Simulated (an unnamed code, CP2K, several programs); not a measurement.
Energy against volume for In2CuSe3I (Cm) from a database structure, at fixed shape and fractional coordinates, computed by several methods (PBE and r2SCAN, where shown, with plane waves in the unnamed code); the cell shown is that of r2SCAN. With free coordinates or axes held, a curve is too stiff, and on another method's shape its minimum isn't the method's own volume. It is monoclinic, Cm (No. 8); conventional cell a = 13.909 Å, b = 4.132 Å, c = 7.184 Å, β = 99.8°, 29.06 Å³ an atom. In has 3 Se at 2.60–2.63 Å and 1 I at 2.74 Å; In has 4 Se at 2.59–2.67 Å; Cu has 3 Se at 2.39–2.43 Å and 1 I at 2.66 Å; Se has 3 In at 2.63–2.67 Å; Se has 1 Cu at 2.39 Å and 2 In at 2.59 Å; Se has 2 Cu at 2.43 Å and 2 In at 2.60–2.65 Å; I has 1 Cu at 2.66 Å and 1 In at 2.74 Å. No spin polarisation and no zero-point or thermal motion. Energies count from each curve's lowest point; fits are third-order Birch-Murnaghan.

```cif
data_structure
_symmetry_space_group_name_H-M 'Cm'
_symmetry_Int_Tables_number 8
_cell_length_a 13.9088
_cell_length_b 4.1324
_cell_length_c 7.1838
_cell_angle_alpha 90.000
_cell_angle_beta 99.833
_cell_angle_gamma 90.000
_cell_volume 406.84
loop_
_atom_site_label
_atom_site_type_symbol
_atom_site_symmetry_multiplicity
_atom_site_Wyckoff_symbol
_atom_site_fract_x
_atom_site_fract_y
_atom_site_fract_z
_atom_site_occupancy
In1 In 2 a 0.43086 0.00000 0.81693 1
In2 In 2 a 0.18756 0.00000 0.06354 1
Cu1 Cu 2 a 0.19809 0.50000 0.55467 1
Se1 Se 2 a 0.49365 0.50000 0.02915 1
Se2 Se 2 a 0.25677 0.50000 0.26006 1
Se3 Se 2 a 0.24183 0.00000 0.72727 1
I1 I 2 a 0.00374 0.50000 0.48587 1
```

PBE/DZVP (CP2K), on the shape of the cell shown:
```csv
V (Å³/atom),E (meV/atom)
25.573,151.16
27.316,55.46
29.060,9.78
30.804,0.00
32.547,16.16
```
V₀ = 30.50 Å³ an atom and B₀ = 44 GPa.

r2SCAN, on the shape of its own relaxed cell:
```tsv
V (Å³/atom)	E (meV/atom)
27.316	18.72
28.188	4.39
29.060	0.00
29.932	3.97
30.804	14.98
```
V₀ = 29.06 Å³ an atom and B₀ = 51 GPa.

PBE, on the shape of its own relaxed cell:
```
V (Å³/atom)  E (meV/atom)
     28.310         16.69
     29.214          3.94
     30.117          0.00
     31.021          3.44
     31.924         13.08
```
V₀ = 30.12 Å³ an atom and B₀ = 44 GPa.

light PBE (260 eV, its own mesh), on the shape of the cell shown:
```csv
V (Å³/atom),E (meV/atom)
26.735,103.80
27.898,43.38
29.060,25.92
30.222,17.77
31.385,0.00
32.547,22.91
```
The points scatter about a smooth fit, as a low cutoff and a light mesh can make them, so no fit is quoted.

PBE/SZV (CP2K), on the shape of the cell shown:
```
V (Å³/atom)  E (meV/atom)
     25.573        331.67
     27.316        173.35
     29.060         75.09
     30.804         21.07
     32.547          0.00
```
The lowest point is an end point, so the minimum isn't bracketed.

Wall times with 7 atoms in the input, where recorded: PBE single point in the unnamed code (11 runs), 1.7 to 32 s each; r2SCAN single point in the unnamed code (5 runs), 63 to 67 s each. They ran on 2 threads of Arm Neoverse V2. The times give a sense of scale, and aren't a controlled comparison. The hosts were shared, so the times are rough. The unnamed code was a development build.
